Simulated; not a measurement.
# Sc2SbP3: a trial structure relaxed

Aim: relax a trial structure of Sc2SbP3 and see where it ends.

Method: DFT PBE, scalar-relativistic, plane waves, PAW.

## Step 1: The starting structure

Symmetry: P-6m2, No. 187, hexagonal system. Conventional cell: a = 4.218 Å, b = 4.218 Å, c = 7.883 Å, α = 90.00°, β = 90.00°, γ = 120.00°. Sc (site symmetry 3m) is surrounded by 9 P at 3.06 to 3.21 Å and 3 Sb at 3.06 Å. P (site symmetry -6m2) is surrounded by 3 P at 2.44 Å and 6 Sc at 3.21 Å. P (site symmetry -6m2) is surrounded by 3 Sb at 2.44 Å and 6 Sc at 3.06 Å.

As a file:

```cif
data_structure
_symmetry_space_group_name_H-M 'P 1'
_symmetry_Int_Tables_number 1
_cell_length_a 4.2176
_cell_length_b 4.2176
_cell_length_c 7.8830
_cell_angle_alpha 90.000
_cell_angle_beta 90.000
_cell_angle_gamma 120.000
_cell_volume 121.44
loop_
_atom_site_label
_atom_site_type_symbol
_atom_site_fract_x
_atom_site_fract_y
_atom_site_fract_z
_atom_site_occupancy
Sc1 Sc 0.66667 0.33333 0.23545 1
Sc2 Sc 0.66667 0.33333 0.76455 1
Sb1 Sb 0.00000 0.00000 0.00000 1
P1 P 0.00000 0.00000 0.50000 1
P2 P 0.33333 0.66667 0.00000 1
P3 P 0.33333 0.66667 0.50000 1
```

The cell is invented: species swapped into a database cell of Ce2NiGe3 (P-6m2, No. 187), with Sc on the Ce sites, Sb on the Ni sites and P on the Ge sites. Its size is a rough estimate.

## Step 2: The guess as it stands, on a coarse mesh

File input.yaml:

```yaml
crystal:
  lattice:
    - [4.2176109, 0.0, 0.0]
    - [-2.10880545, 3.65255818, 0.0]
    - [0.0, 0.0, 7.88301797]
  atoms:
    - { symbol: Sc, position: [0.66666667, 0.33333333, 0.23545399] }
    - { symbol: Sc, position: [0.66666667, 0.33333333, 0.76454601] }
    - { symbol: Sb, position: [0.0, 0.0, 0.0] }
    - { symbol: P, position: [0.0, 0.0, 0.5] }
    - { symbol: P, position: [0.33333333, 0.66666667, 0.0] }
    - { symbol: P, position: [0.33333333, 0.66666667, 0.5] }
basis:
  ecutwfc: 420
kpoints:
  mp_grid: { grid: [6, 6, 2] }
hamiltonian:
  xc: pbe
scf:
  occupations: { method: gaussian, width: 0.1 }
  lower_state_search: "off"
output:
  forces: true
  stress: true
  eigenvalues: true
```

On the command line:

```console
$ dft run input.yaml --threads 1 --pin off --max-ram 2560MiB --backend cpu --events-out ev --progress --plain --runs-dir out
```

The log of the run, cut to the lines that bear on the results:

```text
[...]
SCF converged after 7 iterations
Free energy (F): -13023.625275 eV
[...]
E sigma→0 (E₀):  -13023.609717 eV
Entropy (-TS):   -0.031116 eV (-5.186 meV/atom)
Fermi energy:    10.805302 eV
[...]
--- Forces (eV/Å), atoms counted from 1 ---
  atom   1  Sc    -0.00000000    -0.00000000     0.88606519
  atom   2  Sc    -0.00000000    -0.00000000    -0.88606519
  atom   3  Sb    -0.00000000     0.00000000     0.00000000
  atom   4  P      0.00000000     0.00000000     0.00000000
  atom   5  P      0.00000000    -0.00000000     0.00000000
  atom   6  P      0.00000000    -0.00000000     0.00000000
[...]
--- Stress (GPa, compression-positive) ---
        6.794688       0.000000       0.000000
        0.000000       6.794688       0.000000
        0.000000       0.000000      -8.922020
  P = ⅓ Tr σ = 1.5558 GPa (15.558 kbar)
--- Band table (eV; the first three rows and the last of 14) ---
[...]
```

It took 5.6 s on 1 thread of Arm Neoverse V1, shared host; peak memory 0.35 GiB.

From the probe: pressure 1.6 GPa, largest force 0.89 eV/Å, gap on this mesh none (metal). A guess like this is first relaxed loosely on the coarse mesh.

## Step 3: Coarse relaxation

Changes to input.yaml since step 2:

```diff
@@ -25 +25,6 @@
   eigenvalues: true
+relax:
+  adjacent_minimum: "off"
+  f_tol: 0.04
+  max_steps: 70
+  cell: { stress_tol: 0.4 }
```

On the command line:

```console
$ dft run input.yaml --threads 1 --pin off --max-ram 2560MiB --backend cpu --events-out ev --progress --plain --runs-dir out
```

The log of the run:

```text
Warning: RAYON_NUM_THREADS=1 ignored (pool sized by the plan → 1); use --threads N
Engine: dft, aarch64-unknown-linux-gnu
Pseudopotentials: kind: paw
Pseudopotential: Sc, paw, valence charge 11, recommended cutoff 420 eV (normal), Sc.paw
Pseudopotential: Sb, paw, valence charge 15, recommended cutoff 420 eV (normal), Sb.paw
Pseudopotential: P, paw, valence charge 5, recommended cutoff 420 eV (normal), P.paw
Functional definition: PBE
  parameter kappa = 0.804
  parameter beta = 0.06672455060314922
  exchange = pbe_x(kappa = kappa, mu = beta*pi^2/3)
  correlation = pbe_c(beta = beta)
Crystal: 6 atoms, lattice volume = 121.438 Å³
Basis set: ecut = 420 eV, 2337 PW (Γ), exchange–correlation on 60×60×108 points (8 copies of the dense FFT grid, shifted against one another)
Bands: 32, of which v1, the nominal top of the filled ones, is band 26 counted from 1 (25 counted from 0)
Symmetry: 12 space group operations
Space group: P-6m2 (ITA 187), of the structure as read, at distance tolerance 5.0e-5 Å
k-points: 14 of 72 (time reversal used)
Non-local potential: Sc, projectors of the file, l = 0: 3, l = 1: 2, l = 2: 3, l = 3: 1
Non-local potential: Sb, projectors of the file, l = 0: 2, l = 1: 2, l = 2: 2, l = 3: 2
Non-local potential: P, projectors of the file, l = 0: 2, l = 1: 2, l = 2: 2
PAW form: soft (Blöchl's): semilocal exchange-correlation on the pseudo side does not see the compensation charge
PAW one-centre angular grid: Sc, 590 points (default); XC on 64 Gauss nodes
PAW one-centre angular grid: Sb, 590 points (default); XC on 64 Gauss nodes
PAW one-centre angular grid: P, 110 points (default); XC on 64 Gauss nodes
Initial density: superposition of atomic densities (neutral atoms: chi_scale 0, normalization atom), corrected by the library's trained network
Initial wavefunctions: pseudopotential atomic-orbital guess
Functional: x = pbe(κ = 0.804, μ = 0.2195149727645171), c = pbe(β = 0.06672455060314922)
SCF iter   1: F=—  HF=-13023.636491 eV  |F-HF|=—  |Δ(HF+E_count)|=         —  Δρ=4.24e-3  dr2=3.78e-2  ethr=1.77e-3  ⟨swp⟩=7.0  Hψ=2153  notcnv=0
preconditioner: auto → Kerker (q_TF=auto, 2.369 Å⁻¹)  [metal: Δε(μ)=0.061 eV  Ē_g=6.682 eV  σ=0.100 eV  W_gap=0.31  n_scr=34 (ndim 8)  ℏωp=17.2 eV  f_vac=0.000  D(μ)=6.22/eV (n_scr^D=54)]
SCF iter   2: F=—  HF=-13023.627092 eV  |F-HF|=—  |Δ(HF+E_count)|=   9.40e-3  Δρ=2.04e-3  dr2=8.41e-3  ethr=7.26e-5  ⟨swp⟩=2.1  Hψ=642  notcnv=0  defer=1
SCF iter   3: F=—  HF=-13023.625456 eV  |F-HF|=—  |Δ(HF+E_count)|=   1.64e-3  Δρ=4.83e-4  dr2=6.35e-4  ethr=1.62e-5  ⟨swp⟩=2.0  Hψ=583  notcnv=0  defer=1
SCF iter   4: F=—  HF=-13023.625292 eV  |F-HF|=—  |Δ(HF+E_count)|=   1.64e-4  Δρ=1.72e-4  dr2=1.14e-4  ethr=1.22e-6  ⟨swp⟩=2.2  Hψ=679  notcnv=0  defer=1
SCF iter   5: F=—  HF=-13023.625268 eV  |F-HF|=—  |Δ(HF+E_count)|=   2.36e-5  Δρ=6.44e-5  dr2=1.34e-5  ethr=2.19e-7  ⟨swp⟩=2.5  Hψ=592  notcnv=0  defer=1
SCF iter   6: F=—  HF=-13023.625275 eV  |F-HF|=—  |Δ(HF+E_count)|=   6.93e-6  Δρ=1.68e-5  dr2=5.54e-7  ethr=2.57e-8  ⟨swp⟩=2.1  Hψ=548  notcnv=0  defer=1
SCF iter   7: F=-13023.625275 eV  HF=-13023.625275 eV  |F-HF|=1.52e-8  |Δ(HF+E_count)|=   5.11e-8  Δρ=4.91e-6  dr2=4.26e-8  ethr=1.92e-10  ⟨swp⟩=10.2  Hψ=2056  notcnv=0
SCF 1 converged in 7 iterations: F = -13023.625275 eV  dr2 = 4.26e-8
relax step   1: F+E_penalty+E_count = -13023.62527514 eV  Δ(F+E_penalty+E_count) = +0.000e0 eV  max|allowed force component| = 8.861e-1 eV/Å  Δτ_max = 0.0000 Å  P = +1.556 GPa  Ω = 121.438 Å³  (7 SCF iters, dr2 threshold 1.00e-7 eV, accepted)
Crystal: 6 atoms, lattice volume = 120.019 Å³
Basis set: ecut = 420 eV, 2323 PW (Γ), exchange–correlation on 60×60×108 points (8 copies of the dense FFT grid, shifted against one another)
Initial density: handed on by an earlier stage of this run
Initial wavefunctions: those handed on with the density
iter 1 solved again at ethr=9.59e-4 eV; its pass at ethr=3.10e-3 eV (dr2=4.99e-1 eV) is discarded
SCF iter   1: F=—  HF=-13024.355680 eV  |F-HF|=—  |Δ(HF+E_count)|=         —  Δρ=7.90e-3  dr2=5.04e-1  ethr=9.59e-4  ⟨swp⟩=1.2  Hψ=2980  notcnv=0
preconditioner: auto → Kerker (q_TF=auto, 2.373 Å⁻¹)  [metal: Δε(μ)=0.072 eV  Ē_g=6.572 eV  σ=0.100 eV  W_gap=0.38  n_scr=22 (ndim 8)  ℏωp=17.3 eV  f_vac=0.000  D(μ)=5.63/eV (n_scr^D=36)]
SCF iter   2: F=—  HF=-13024.312676 eV  |F-HF|=—  |Δ(HF+E_count)|=   4.30e-2  Δρ=4.88e-3  dr2=2.32e-1  ethr=9.59e-4  ⟨swp⟩=1.8  Hψ=478  notcnv=0
SCF iter   3: F=—  HF=-13024.275086 eV  |F-HF|=—  |Δ(HF+E_count)|=   3.76e-2  Δρ=1.18e-3  dr2=3.74e-3  ethr=4.46e-4  ⟨swp⟩=2.5  Hψ=582  notcnv=0
SCF iter   4: F=—  HF=-13024.274250 eV  |F-HF|=—  |Δ(HF+E_count)|=   8.36e-4  Δρ=3.48e-4  dr2=4.42e-4  ethr=7.19e-6  ⟨swp⟩=2.0  Hψ=665  notcnv=0
SCF iter   5: F=—  HF=-13024.274231 eV  |F-HF|=—  |Δ(HF+E_count)|=   1.85e-5  Δρ=9.32e-5  dr2=1.33e-5  ethr=8.50e-7  ⟨swp⟩=2.3  Hψ=579  notcnv=0
SCF iter   6: F=-13024.274232 eV  HF=-13024.274232 eV  |F-HF|=5.46e-8  |Δ(HF+E_count)|=   6.62e-7  Δρ=1.93e-5  dr2=4.31e-7  ethr=1.15e-9  ⟨swp⟩=9.1  Hψ=2485  notcnv=0
SCF 2 converged in 6 iterations: F = -13024.274232 eV  dr2 = 4.31e-7
relax step   2: F+E_penalty+E_count = -13024.27423165 eV  Δ(F+E_penalty+E_count) = -6.490e-1 eV  max|allowed force component| = 8.931e-1 eV/Å  Δτ_max = 0.1151 Å  P = -0.073 GPa  Ω = 120.019 Å³  energy of the carried Pulay correction = +2.766e-4 eV  (6 SCF iters, dr2 threshold 6.00e-7 eV, accepted)
Crystal: 6 atoms, lattice volume = 116.432 Å³
Basis set: ecut = 420 eV, 2273 PW (Γ), exchange–correlation on 60×60×108 points (8 copies of the dense FFT grid, shifted against one another)
SCF iter   1: F=—  HF=-13025.008171 eV  |F-HF|=—  |Δ(HF+E_count)|=         —  Δρ=1.46e-2  dr2=1.98e0  ethr=3.10e-3  ⟨swp⟩=9.9  Hψ=2375  notcnv=0
preconditioner: auto → Kerker (q_TF=auto, 2.385 Å⁻¹)  [metal: Δε(μ)=0.034 eV  Ē_g=6.581 eV  σ=0.100 eV  W_gap=0.19  n_scr=22 (ndim 8)  ℏωp=17.5 eV  f_vac=0.000  D(μ)=5.08/eV (n_scr^D=36)]
SCF iter   2: F=—  HF=-13024.829657 eV  |F-HF|=—  |Δ(HF+E_count)|=   1.79e-1  Δρ=8.87e-3  dr2=8.44e-1  ethr=3.10e-3  ⟨swp⟩=1.7  Hψ=584  notcnv=0  defer=4
SCF iter   3: F=—  HF=-13024.698872 eV  |F-HF|=—  |Δ(HF+E_count)|=   1.31e-1  Δρ=1.87e-3  dr2=3.96e-3  ethr=1.62e-3  ⟨swp⟩=2.9  Hψ=591  notcnv=0  defer=10
SCF iter   4: F=—  HF=-13024.698102 eV  |F-HF|=—  |Δ(HF+E_count)|=   7.70e-4  Δρ=6.61e-4  dr2=1.10e-3  ethr=7.62e-6  ⟨swp⟩=2.0  Hψ=729  notcnv=0  defer=11
SCF iter   5: F=—  HF=-13024.697999 eV  |F-HF|=—  |Δ(HF+E_count)|=   1.03e-4  Δρ=1.54e-4  dr2=3.38e-5  ethr=2.12e-6  ⟨swp⟩=2.0  Hψ=517  notcnv=0  defer=11
SCF iter   6: F=—  HF=-13024.698020 eV  |F-HF|=—  |Δ(HF+E_count)|=   2.05e-5  Δρ=3.41e-5  dr2=1.77e-6  ethr=6.50e-8  ⟨swp⟩=2.4  Hψ=658  notcnv=0  defer=11
SCF iter   7: F=-13024.698020 eV  HF=-13024.698020 eV  |F-HF|=4.30e-8  |Δ(HF+E_count)|=   6.60e-8  Δρ=9.54e-6  dr2=1.08e-7  ethr=1.15e-9  ⟨swp⟩=11.9  Hψ=2260  notcnv=0
SCF 3 converged in 7 iterations: F = -13024.698020 eV  dr2 = 1.08e-7
relax step   3: F+E_penalty+E_count = -13024.69801962 eV  Δ(F+E_penalty+E_count) = -4.238e-1 eV  max|allowed force component| = 3.812e-1 eV/Å  Δτ_max = 0.1953 Å  P = +1.077 GPa  Ω = 116.432 Å³  energy of the carried Pulay correction = +9.904e-4 eV  (7 SCF iters, dr2 threshold 6.00e-7 eV, accepted)
[... 11 lines left out ...]
relax step   4: F+E_penalty+E_count = -13024.74814990 eV  Δ(F+E_penalty+E_count) = -5.013e-2 eV  max|allowed force component| = 2.451e-1 eV/Å  Δτ_max = 0.0554 Å  P = -0.793 GPa  Ω = 119.194 Å³  energy of the carried Pulay correction = +4.389e-4 eV  (6 SCF iters, dr2 threshold 6.00e-7 eV, accepted)
[... 11 lines left out ...]
relax step   5: F+E_penalty+E_count = -13024.67948544 eV  Δ(F+E_penalty+E_count) = +6.866e-2 eV  max|allowed force component| = 8.027e-1 eV/Å  Δτ_max = 0.1137 Å  P = -0.333 GPa  Ω = 118.293 Å³  energy of the carried Pulay correction = +6.174e-4 eV  (7 SCF iters, dr2 threshold 6.00e-7 eV, rejected (line search))
[... 12 lines left out ...]
relax step   6: F+E_penalty+E_count = -13024.77676211 eV  Δ(F+E_penalty+E_count) = -2.861e-2 eV  max|allowed force component| = 3.848e-2 eV/Å  Δτ_max = 0.0228 Å  P = -0.217 GPa  Ω = 117.967 Å³  energy of the carried Pulay correction = +6.822e-4 eV  (8 SCF iters, accepted)
[... 12 lines left out ...]
relax step   7: F+E_penalty+E_count = -13024.77857206 eV  Δ(F+E_penalty+E_count) = -1.810e-3 eV  max|allowed force component| = 6.174e-2 eV/Å  Δτ_max = 0.0010 Å  P = -0.012 GPa  Ω = 117.370 Å³  energy of the carried Pulay correction = +8.016e-4 eV  (6 SCF iters, dr2 threshold 6.00e-7 eV, accepted)
[... 11 lines left out ...]
relax step   8: F+E_penalty+E_count = -13024.77932284 eV  Δ(F+E_penalty+E_count) = -7.508e-4 eV  max|allowed force component| = 1.268e-3 eV/Å  Δτ_max = 0.0066 Å  P = +0.029 GPa  Ω = 117.368 Å³  energy of the carried Pulay correction = +8.021e-4 eV  (6 SCF iters, dr2 threshold 4.09e-7 eV, accepted)
Basis set: ecut = 420 eV, 2321 PW (Γ), exchange–correlation on 60×60×96 points (8 copies of the dense FFT grid, shifted against one another)
Initial wavefunctions: pseudopotential atomic-orbital guess (no wavefunctions were taken with the density)
iter 1 solved again at ethr=1.49e-7 eV; its pass at ethr=3.10e-3 eV (dr2=7.77e-5 eV) is discarded
SCF iter   1: F=—  HF=-13024.779726 eV  |F-HF|=—  |Δ(HF+E_count)|=         —  Δρ=1.02e-4  dr2=1.31e-6  ethr=1.49e-7  ⟨swp⟩=4.6  Hψ=3349  notcnv=0
preconditioner: auto → Kerker (q_TF=auto, 2.382 Å⁻¹)  [metal: Δε(μ)=0.073 eV  Ē_g=6.563 eV  σ=0.100 eV  W_gap=0.39  n_scr=22 (ndim 8)  ℏωp=17.5 eV  f_vac=0.000  D(μ)=3.62/eV (n_scr^D=22)]
SCF iter   2: F=—  HF=-13024.779773 eV  |F-HF|=—  |Δ(HF+E_count)|=   4.63e-5  Δρ=5.36e-5  dr2=3.55e-7  ethr=2.52e-9  ⟨swp⟩=2.4  Hψ=768  notcnv=0
SCF iter   3: F=—  HF=-13024.779775 eV  |F-HF|=—  |Δ(HF+E_count)|=   1.88e-6  Δρ=3.59e-6  dr2=4.71e-9  ethr=6.83e-10  ⟨swp⟩=2.0  Hψ=756  notcnv=0
iter 4 did not close the SCF: its close was put off for the readings that it lacked (scf_convergence_deferred on its scf_iter line)
SCF iter   4: F=-13024.779775 eV  HF=-13024.779775 eV  |F-HF|=3.02e-10  |Δ(HF+E_count)|=   6.50e-9  Δρ=5.61e-7  dr2=6.44e-10  ethr=9.06e-12  ⟨swp⟩=2.1  Hψ=693  notcnv=0
iter 5 did not close the SCF: its close was put off for the readings that it lacked (scf_convergence_deferred on its scf_iter line)
SCF iter   5: F=-13024.779775 eV  HF=-13024.779775 eV  |F-HF|=3.27e-11  |Δ(HF+E_count)|=  5.82e-11  Δρ=1.79e-7  dr2=7.35e-11  ethr=1.24e-12  ⟨swp⟩=2.3  Hψ=688  notcnv=0
SCF iter   6: F=-13024.779775 eV  HF=-13024.779775 eV  |F-HF|=1.82e-12  |Δ(HF+E_count)|=  1.09e-11  Δρ=4.45e-8  dr2=4.00e-12  ethr=1.00e-12  ⟨swp⟩=4.6  Hψ=1466  notcnv=0
SCF 9 converged in 6 iterations: F = -13024.779775 eV  dr2 = 4.00e-12
relax step   9: F+E_penalty+E_count = -13024.77977458 eV  Δ(F+E_penalty+E_count) = -4.517e-4 eV  max|allowed force component| = 1.353e-3 eV/Å  Δτ_max = 0.0000 Å  P = +0.034 GPa  Ω = 117.368 Å³  stress off target by 1.30e-1 GPa  SCF on the basis re-selected at this cell (its energy is not comparable with the rows above)  (6 SCF iters)
basis re-selected at this cell: Δ(F+E_penalty+E_count) = -4.517e-4 eV, ΔP = +0.005 GPa vs the last step (what re-selecting the basis moved, of the pressure what is left beyond the Pulay correction that the steps carried, after the strain that the cell walked since its last selection, with what the two solves' SCF thresholds leave and, on support functions, any second-order correction that the steps lacked; it is no measure of the basis error at this ecutwfc). The dense FFT grid was sized anew with the basis: this SCF ran on 30×30×48 points, the steps before it on 30×30×54, so part of this shift can come from that change (see relax.cell in the input reference). This SCF's stress stands 1.30e-1 GPa from its target on what of the cell is left free (relax.cell.stress_tol is 4.00e-1 GPa) and its largest allowed force component is 1.35e-3 eV/Å (relax.f_tol is 4.00e-2 eV/Å): within both
SCF converged after 6 iterations
Free energy (F): -13024.779775 eV
Harris-Foulkes:  -13024.779775 eV  (|F-HF|=1.82e-12)
Internal energy: -13024.761691 eV  (E = F + TS)
E sigma→0 (E₀):  -13024.770733 eV
Entropy (-TS):   -0.018084 eV (-3.014 meV/atom)
Fermi energy:    10.968314 eV
--- Per-component energies (eV) ---
  E_band       = -409.466228
  E_kinetic    = 941.313682
  E_local      = -3433.780197  (includes V_loc(G=0)·N_el)
  E_nonlocal   = 630.376033
  E_hartree    = 1371.554595
  E_xc         = -533.626842
  E_vxc        = -539.865997  (∫ρ·V_xc dr)
  E_paw        = -8195.063110  (= ΣΔE_a)
  E_vpaw       = -750.618958  (= ΣTr[D̂ρ^β])
  E_aug_tail   = 0.000027  (compensation charges beyond the density's cutoff)
  E_ewald      = -3805.535880
  E_smearing   = -0.018084  (= −TS)
  E_closure    = -0.000000  (closes the sum)
  Σ components = -13024.779775   (vs F -13024.779775, Δ=0.00e0)
--- Forces (eV/Å), atoms counted from 1 ---
  atom   1  Sc    -0.00000000    -0.00000000    -0.00135273
  atom   2  Sc     0.00000000    -0.00000000     0.00135273
  atom   3  Sb    -0.00000000     0.00000000     0.00000000
  atom   4  P     -0.00000000     0.00000000     0.00000000
  atom   5  P      0.00000000    -0.00000000    -0.00000000
  atom   6  P      0.00000000    -0.00000000    -0.00000000
  max |Σ_I F_I| component: 3.91e-16 eV/Å
--- Stress (GPa, compression-positive) ---
        0.115257       0.000000      -0.000000
       -0.000000       0.115257      -0.000000
       -0.000000      -0.000000      -0.129864
  P = ⅓ Tr σ = 0.0336 GPa (0.336 kbar)
--- Band table (eV; the first three rows and the last of 14) ---
  k-point 0: bands = ["-39.2370", "-39.2115", "-18.4606", "-18.4606", "-18.3906", "-18.3906", "-18.3783", "-18.0017", "-17.8443", "-17.8443", "-17.8152", "-17.8152", "-17.7701", "-2.7826", "-1.6733", "4.4450", "4.5051", "5.9339", "6.1537", "6.1537", "7.2120", "7.2120", "9.0167", "9.0167", "9.1221", "10.2551", "10.4529", "10.4529", "10.8399", "11.2791", "11.2791", "12.6829"]
  k-point 1: bands = ["-39.2362", "-39.2123", "-18.4605", "-18.4605", "-18.3908", "-18.3908", "-18.3780", "-17.9864", "-17.8417", "-17.8417", "-17.8178", "-17.8178", "-17.7865", "-2.4912", "-2.0951", "4.6487", "5.5149", "6.2252", "6.4449", "6.4846", "6.4846", "6.7236", "6.7236", "9.2050", "9.2050", "10.0171", "10.0171", "11.1755", "12.0595", "12.0950", "12.0950", "12.5766"]
  k-point 2: bands = ["-39.2368", "-39.2114", "-18.4612", "-18.4586", "-18.3915", "-18.3913", "-18.3771", "-17.9995", "-17.8499", "-17.8460", "-17.8195", "-17.8154", "-17.7683", "-2.5290", "-1.4747", "3.1220", "4.2136", "4.7194", "5.9723", "6.6182", "7.3816", "8.1232", "9.1056", "9.4480", "9.5198", "9.8477", "10.2854", "10.9902", "11.2297", "11.4845", "12.6302", "12.7171"]
  k-point 13: bands = ["-39.2354", "-39.2116", "-18.4570", "-18.4561", "-18.3963", "-18.3952", "-18.3729", "-17.9736", "-17.8589", "-17.8497", "-17.8314", "-17.8309", "-17.7804", "-0.3767", "0.0001", "0.0908", "0.2819", "4.3940", "4.7554", "7.9713", "8.1668", "8.2244", "8.3792", "10.3413", "10.4961", "11.3149", "11.4603", "11.4816", "11.8952", "12.7447", "12.8249", "12.8692"]
--- Relaxed structure (8 steps of the walk, 7 accepted, 1 SCFs on fresh bases) ---
  F+E_penalty+E_count = -13024.77977458 eV   max|allowed force component| = 1.353e-3 eV/Å   (the final SCF, on the basis selected at the relaxed cell)
  cell:  # Å, volume = 117.3678 Å³
    - [4.4027237451269885, 6.998586285910186e-33, 0.0]
    - [-2.2013618725634942, 3.8128706091249365, 0.0]
    - [0.0, 0.0, 6.991580797002573]
  atoms:
    - { symbol: Sc, position: [0.6666666666666665, 0.3333333333333333, 0.28402078023300104] }
    - { symbol: Sc, position: [0.6666666666666665, 0.3333333333333333, 0.715979219766999] }
    - { symbol: Sb, position: [1.917400059453711e-33, 1.3182062056032498e-33, 1.4670552848148226e-19] }
    - { symbol: P, position: [1.0814101244310787e-33, 4.517053264533803e-33, 0.5] }
    - { symbol: P, position: [0.3333333333333333, 0.6666666666666666, 1.4670552848148226e-19] }
    - { symbol: P, position: [0.3333333333333333, 0.6666666666666666, 0.5] }
```

It took 62 s on 1 thread of Arm Neoverse V1, shared host; peak memory 0.37 GiB.

Relaxation path:

| step | E - E(step 1) (eV/cell) | largest force component (eV/Å) | pressure (GPa) | volume (Å³) |
| --- | --- | --- | --- | --- |
| 1 | 0.0000 | 0.8861 | 1.56 | 121.44 |
| 2 | -0.6490 | 0.8931 | -0.07 | 120.02 |
| 3 | -1.0727 | 0.3812 | 1.08 | 116.43 |
| 4 | -1.1229 | 0.2451 | -0.79 | 119.19 |
| 5 | -1.0542 | 0.8027 | -0.33 | 118.29 |
| 6 | -1.1515 | 0.0385 | -0.22 | 117.97 |
| 7 | -1.1533 | 0.0617 | -0.01 | 117.37 |
| 8 | -1.1540 | 0.0013 | 0.03 | 117.37 |
| 9 | -1.1545 | 0.0014 | 0.03 | 117.37 |

Step 1 is the start. Step 9 repeats the geometry before it on a plane-wave basis chosen anew for that cell, so its energy need not be comparable with the rows above. Step 5 was tried and not accepted.

|  | before | after | change |
| --- | --- | --- | --- |
| a (Å) | 4.218 | 4.403 | +4.4 % |
| b (Å) | 4.218 | 4.403 | +4.4 % |
| c (Å) | 7.883 | 6.992 | -11.3 % |
| volume (Å³/atom) | 20.24 | 19.56 | -3.4 % |
| shortest distance (Å) | 2.435 | 2.542 | +4.4 % |
| space group (0.01 Å) | P-6m2 | P-6m2 | same |

The run keeps the 12 symmetry operations of the start, so it could not have lowered the symmetry.

[end of part 1 of 3]
